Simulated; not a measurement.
# C3H8BN: one molecule under many settings

Aim: run C3H8BN under a spread of inputs, and see what each costs and gives.

Computed with an electronic-structure code, Gaussian basis. Level: the settings change from run to run.

## 1. The geometry

The structure was relaxed beforehand with PBE0-D4 in a triple-zeta def2 set.

13 atoms, charge 0, spin multiplicity 1.

Atoms are counted from 1 here; the program's logs count them from 0.

Bond lengths: B1–N2 1.399 Å, B1–H6 1.195 Å, B1–H7 1.195 Å, N2–C3 1.449 Å, N2–C4 1.395 Å, C3–H8 1.094 Å, C3–H9 1.094 Å, C3–H10 1.087 Å, C4–C5 1.331 Å, C4–H11 1.084 Å, C5–H12 1.082 Å, C5–H13 1.081 Å. Angles: N2–B1–H6 118.5°, N2–B1–H7 119.0°, H6–B1–H7 122.5°, B1–N2–C3 122.3°, B1–N2–C4 121.2°, C3–N2–C4 116.5°, N2–C3–H8 110.7°, N2–C3–H9 110.7°, N2–C3–H10 109.1°, H8–C3–H9 108.1°, H8–C3–H10 109.1°, H9–C3–H10 109.1°, N2–C4–C5 126.4°, N2–C4–H11 112.9°, C5–C4–H11 120.7°, C4–C5–H12 123.3°, C4–C5–H13 119.4°, H12–C5–H13 117.4°.

## 2. B2GP-PLYP/x2c-TZVPPall

Set apart from the defaults: charge -1, multiplicity 2, density fitting with cc-pVTZ-jkfit, finite nuclei.

in.yaml

```yaml
crystal:
  periodic: [false, false, false]
  atoms:
    - {symbol: B, position_ang: [-0.159378, 0.370526, -1.851008]}
    - {symbol: N, position_ang: [0.038320, 0.124930, -0.488303]}
    - {symbol: C, position_ang: [1.288410, 0.426593, 0.178711]}
    - {symbol: C, position_ang: [-0.969881, -0.427908, 0.300754]}
    - {symbol: C, position_ang: [-0.894068, -0.703288, 1.600305]}
    - {symbol: H, position_ang: [-1.217949, 0.095525, -2.333181]}
    - {symbol: H, position_ang: [0.732451, 0.845650, -2.488720]}
    - {symbol: H, position_ang: [1.725996, -0.479283, 0.608866]}
    - {symbol: H, position_ang: [1.131245, 1.145073, 0.988767]}
    - {symbol: H, position_ang: [1.983074, 0.849711, -0.542939]}
    - {symbol: H, position_ang: [-1.878035, -0.630339, -0.255617]}
    - {symbol: H, position_ang: [-0.009813, -0.518613, 2.195580]}
    - {symbol: H, position_ang: [-1.749971, -1.133475, 2.101687]}
basis:
  gaussian: {orbitals: x2c-TZVPPall, fitting: {mean_field: cc-pVTZ-jkfit}, nuclear_model: gaussian}
total_charge: -1
magnetization: {spin_polarized: true, initial_magnetization: 1}
hamiltonian: {xc: {name: B2GP-PLYP}}
```

Run with:

```bash
$ dft run in.yaml --threads 4 --pin off --events-out ev --progress --plain --max-ram 10444MiB
```

Standard output:

```text
Functional definition: B2GP-PLYP
  name "B2GP-PLYP"
  cite "Karton, Tarnopolsky, Lamère, Schatz & Martin, J. Phys. Chem. A 112, 12868 (2008) doi:10.1021/jp801805p"
  cite "Becke, Phys. Rev. A 38, 3098 (1988) doi:10.1103/PhysRevA.38.3098"
  cite "Lee, Yang & Parr, Phys. Rev. B 37, 785 (1988) doi:10.1103/PhysRevB.37.785"
  parameter a = 0.65
  parameter c = 0.36
  exchange = (1 - a)*b88_x + a*exact_x
  correlation = (1 - c)*lyp_c + c*(mp2_os + mp2_ss)
635 factors; integrals over basis functions are off by at most 6.9e-1 eV
mean field evaluation 1: about -5392.1448 eV, gradient 2.3e1 eV
mean field evaluation 2: about -5392.1429 eV, gradient 2.3e1 eV
mean field evaluation 4: about -5395.0957 eV, gradient 2.7e0 eV
mean field evaluation 8: about -5395.1788 eV, gradient 1.7e-1 eV
mean field evaluation 16: about -5395.1809 eV, gradient 5.4e-3 eV
mean field -5395.18085237 eV, -198.2692393397 hartree, gradient 6.1e-6 eV, S^2 0.759383; 0 other end points of the search recorded, 0 dependent functions left out
5 core orbitals not correlated: weight in the atoms' cores, before any rotation towards them, 1.000 or more for the frozen orbitals, at most 0.000 for the correlated occupied ones
reference -5395.18098865 eV, -198.2692443480 hartree; 15, 14 occupied and 247, 248 virtual orbitals, 635 factors
second order -26.46890947 eV of doubles, -0.00000000 eV of singles
Total energy: -5404.70979606 eV, -198.6194215615 hartree
Relativity: scalar
```

Wall time 6 s (4 threads of Intel Xeon Platinum 8488C, shared host).

⟨S²⟩ 0.759.

## 3. revPBE0/aug-pcseg-2

Set apart from the defaults: D4 dispersion.

in.yaml, as its differences from that of step 2:

```diff
@@ -17,5 +17,3 @@
 basis:
-  gaussian: {orbitals: x2c-TZVPPall, fitting: {mean_field: cc-pVTZ-jkfit}, nuclear_model: gaussian}
-total_charge: -1
-magnetization: {spin_polarized: true, initial_magnetization: 1}
-hamiltonian: {xc: {name: B2GP-PLYP}}
+  gaussian: {orbitals: aug-pcseg-2}
+hamiltonian: {xc: {name: revPBE0}, dispersion: d4}
```

Same command.

Standard output:

```text
Functional definition: revPBE0
  name "revPBE0"
  cite "Zhang & Yang, Phys. Rev. Lett. 80, 890 (1998) doi:10.1103/PhysRevLett.80.890"
  cite "Adamo & Barone, J. Chem. Phys. 110, 6158 (1999) doi:10.1063/1.478522"
  cite "Perdew, Burke & Ernzerhof, Phys. Rev. Lett. 77, 3865 (1996) doi:10.1103/PhysRevLett.77.3865"
  parameter a = 0.25
  parameter kappa = 1.245
  parameter beta = 0.06672455060314922
  exchange = (1 - a)*pbe_x(kappa = kappa, mu = beta*pi^2/3) + a*exact_x
  correlation = pbe_c(beta = beta)
1480 factors; their error is unknown
mean field evaluation 1: about -5398.0499 eV, gradient 6.3e1 eV
mean field evaluation 2: about -5391.0633 eV, gradient 8.2e1 eV
mean field evaluation 4: about -5407.4364 eV, gradient 4.9e0 eV
mean field evaluation 8: about -5407.4831 eV, gradient 2.3e-1 eV
mean field evaluation 16: about -5407.4593 eV, gradient 2.2e-4 eV
mean field -5407.45931139 eV, -198.7204643858 hartree, gradient 3.2e-5 eV, S^2 0.000000; 0 other end points of the search recorded, 0 dependent functions left out
reference -5407.45937423 eV, -198.7204666953 hartree; 19, 19 occupied and 395, 395 virtual orbitals, 1480 factors
Total energy: -5408.03690631 eV, -198.7416906079 hartree
```

Wall time 6 s (4 threads of Intel Xeon Platinum 8488C, shared host); peak memory 0.93 GiB.

## 4. BLYP/def2-TZVPP

This run has multiplicity 3, restricted open-shell orbitals, atoms shaken by 0.03 Å.

in.yaml

```yaml
crystal:
  periodic: [false, false, false]
  atoms:
    - {symbol: B, position_ang: [-0.155044, 0.326317, -1.851417]}
    - {symbol: N, position_ang: [0.002889, 0.140841, -0.447728]}
    - {symbol: C, position_ang: [1.238411, 0.456567, 0.171515]}
    - {symbol: C, position_ang: [-0.989875, -0.453784, 0.257986]}
    - {symbol: C, position_ang: [-0.882740, -0.698141, 1.616369]}
    - {symbol: H, position_ang: [-1.190815, 0.066093, -2.362582]}
    - {symbol: H, position_ang: [0.709679, 0.856881, -2.466861]}
    - {symbol: H, position_ang: [1.702137, -0.447941, 0.604203]}
    - {symbol: H, position_ang: [1.140905, 1.149210, 1.039685]}
    - {symbol: H, position_ang: [1.956711, 0.838228, -0.520505]}
    - {symbol: H, position_ang: [-1.919360, -0.597721, -0.322540]}
    - {symbol: H, position_ang: [-0.046257, -0.535968, 2.191282]}
    - {symbol: H, position_ang: [-1.745133, -1.111342, 2.121104]}
basis:
  gaussian: {orbitals: def2-TZVPP}
magnetization: {spin_polarized: false, initial_magnetization: 2}
hamiltonian: {xc: {name: BLYP}}
```

Launched as before.

Standard output:

```text
Functional definition: BLYP
  name "BLYP"
  cite "Becke, Phys. Rev. A 38, 3098 (1988) doi:10.1103/PhysRevA.38.3098"
  cite "Lee, Yang & Parr, Phys. Rev. B 37, 785 (1988) doi:10.1103/PhysRevB.37.785"
  parameter beta = 0.0042
  parameter a = 0.04918
  parameter b = 0.132
  parameter c = 0.2533
  parameter d = 0.349
  exchange = b88_x(beta = beta)
  correlation = lyp_c(a = a, b = b, c = c, d = d)
1336 factors; their error is unknown
mean field evaluation 1: about -5389.5000 eV, gradient 7.4e1 eV
mean field evaluation 2: about -5359.3754 eV, gradient 1.2e2 eV
mean field evaluation 4: about -5397.9177 eV, gradient 3.5e1 eV
mean field evaluation 8: about -5403.4736 eV, gradient 1.2e0 eV
mean field evaluation 16: about -5403.4391 eV, gradient 3.5e-2 eV
mean field evaluation 32: about -5400.2903 eV, gradient 7.0e0 eV
mean field -5403.43910732 eV, -198.5727246114 hartree, gradient 4.1e-5 eV, S^2 2.000000; 4 other end points of the search recorded, 0 dependent functions left out
reference -5403.43949866 eV, -198.5727389930 hartree; 20, 18 occupied and 247, 249 virtual orbitals, 1336 factors
Total energy: -5403.43949866 eV, -198.5727389930 hartree
```

It took 6.5 s on 4 threads of Intel Xeon Platinum 8488C, shared host.

## 5. wB97/def2-TZVPD

in.yaml

```yaml
crystal:
  periodic: [false, false, false]
  atoms:
    - {symbol: B, position_ang: [-0.159378, 0.370526, -1.851008]}
    - {symbol: N, position_ang: [0.038320, 0.124930, -0.488303]}
    - {symbol: C, position_ang: [1.288410, 0.426593, 0.178711]}
    - {symbol: C, position_ang: [-0.969881, -0.427908, 0.300754]}
    - {symbol: C, position_ang: [-0.894068, -0.703288, 1.600305]}
    - {symbol: H, position_ang: [-1.217949, 0.095525, -2.333181]}
    - {symbol: H, position_ang: [0.732451, 0.845650, -2.488720]}
    - {symbol: H, position_ang: [1.725996, -0.479283, 0.608866]}
    - {symbol: H, position_ang: [1.131245, 1.145073, 0.988767]}
    - {symbol: H, position_ang: [1.983074, 0.849711, -0.542939]}
    - {symbol: H, position_ang: [-1.878035, -0.630339, -0.255617]}
    - {symbol: H, position_ang: [-0.009813, -0.518613, 2.195580]}
    - {symbol: H, position_ang: [-1.749971, -1.133475, 2.101687]}
basis:
  gaussian: {orbitals: def2-TZVPD}
hamiltonian: {xc: {name: wB97}}
```

The command is unchanged.

Standard output, cut to the lines that bear on the results:

```text
Functional definition: wB97
  name "wB97"
  cite "Chai & Head-Gordon, J. Chem. Phys. 128, 084106 (2008) doi:10.1063/1.2834918"
  cite "Becke, J. Chem. Phys. 107, 8554 (1997) doi:10.1063/1.475007"
[...]
  # The coefficients of nought are those of the uniform gas.
[...]
      + integral(e_c_pw_opposite_spin*poly(b97_u_opposite, 1, cos1, cos2, cos3, cos4))
1274 factors; their error is unknown
679 factors; integrals over basis functions are off by at most 1.3e-5 eV
[...]
mean field -5408.66722828 eV, -198.7648545130 hartree, gradient 3.2e-5 eV, S^2 0.000000; 0 other end points of the search recorded, 0 dependent functions left out
reference -5408.66721410 eV, -198.7648539919 hartree; 19, 19 occupied and 238, 238 virtual orbitals, 1274 factors
Total energy: -5408.66721410 eV, -198.7648539919 hartree
```

Run time: 5.5 s. Hardware: 4 threads of Intel Xeon Platinum 8488C, shared host.

## 6. r2SCAN0/def2-TZVPP

This run has a point charge of 1.00 e beside it, D4 dispersion, the search for lower states set to off.

in.yaml, as its differences from that of step 5:

```diff
@@ -17,3 +17,5 @@
 basis:
-  gaussian: {orbitals: def2-TZVPD}
-hamiltonian: {xc: {name: wB97}}
+  gaussian: {orbitals: def2-TZVPP, point_charges: [{charge: 1.00, position_ang: [6.670, 0.062, 0.595]}]}
+hamiltonian: {xc: {name: r2SCAN0}, dispersion: d4}
+scf: {lower_state_search: off}
+output: {forces: true}
```

Same command.

Standard output, cut to the lines that bear on the results:

```text
Functional definition: r2SCAN0
  name "r2SCAN0"
  cite "Bursch, Neugebauer, Ehlert & Grimme, J. Chem. Phys. 156, 134105 (2022) doi:10.1063/5.0086040"
  cite "Furness, Kaplan, Ning, Perdew & Sun, J. Phys. Chem. Lett. 11, 8208 (2020) doi:10.1021/acs.jpclett.0c02405"
  cite "Furness, Kaplan, Ning, Perdew & Sun, J. Phys. Chem. Lett. 11, 9248 (2020) doi:10.1021/acs.jpclett.0c03077"
  parent r2scan
[...]
1336 factors; their error is unknown
[...]
mean field -5405.91098916 eV, -198.6635645936 hartree, gradient 3.0e-6 eV, S^2 0.000000; 0 other end points of the search recorded, 0 dependent functions left out
[...]
reference -5405.91100007 eV, -198.6635649943 hartree; 19, 19 occupied and 248, 248 virtual orbitals, 1336 factors
Total energy: -5405.98258345 eV, -198.6661956351 hartree
Atom 0 at    -0.159378     0.370526    -1.851008 Å, force    -0.096904     0.003831    -0.096551 eV/Å
[...]
Atom 5 at    -1.217949     0.095525    -2.333181 Å, force     0.186399     0.048998     0.077023 eV/Å
Atom 6 at     0.732451     0.845650    -2.488720 Å, force    -0.060723    -0.052880     0.081229 eV/Å
Atom 7 at     1.725996    -0.479283     0.608866 Å, force    -0.097059     0.068563    -0.018136 eV/Å
Atom 8 at     1.131245     1.145073     0.988767 Å, force     0.017582    -0.117310    -0.112550 eV/Å
Atom 9 at     1.983074     0.849711    -0.542939 Å, force    -0.141143    -0.024795     0.045485 eV/Å
Atom 10 at    -1.878035    -0.630339    -0.255617 Å, force     0.172842     0.045616     0.102207 eV/Å
Atom 11 at    -0.009813    -0.518613     2.195580 Å, force    -0.151504    -0.018807    -0.092358 eV/Å
Atom 12 at    -1.749971    -1.133475     2.101687 Å, force     0.157180     0.085800    -0.097903 eV/Å
Dipole moment:    -0.038113    -0.004481     0.177602 e Å
Checks for a lower state left out: stability, starts, cluster_reference, orbital_swaps, neighbouring_geometries, increment
```

It took 4.1 s on 4 threads of Intel Xeon Platinum 8488C, shared host; peak memory 0.75 GiB.

Largest force 0.266 eV/Å, dipole 0.87 D.

(Continued in part 2 of 2.)
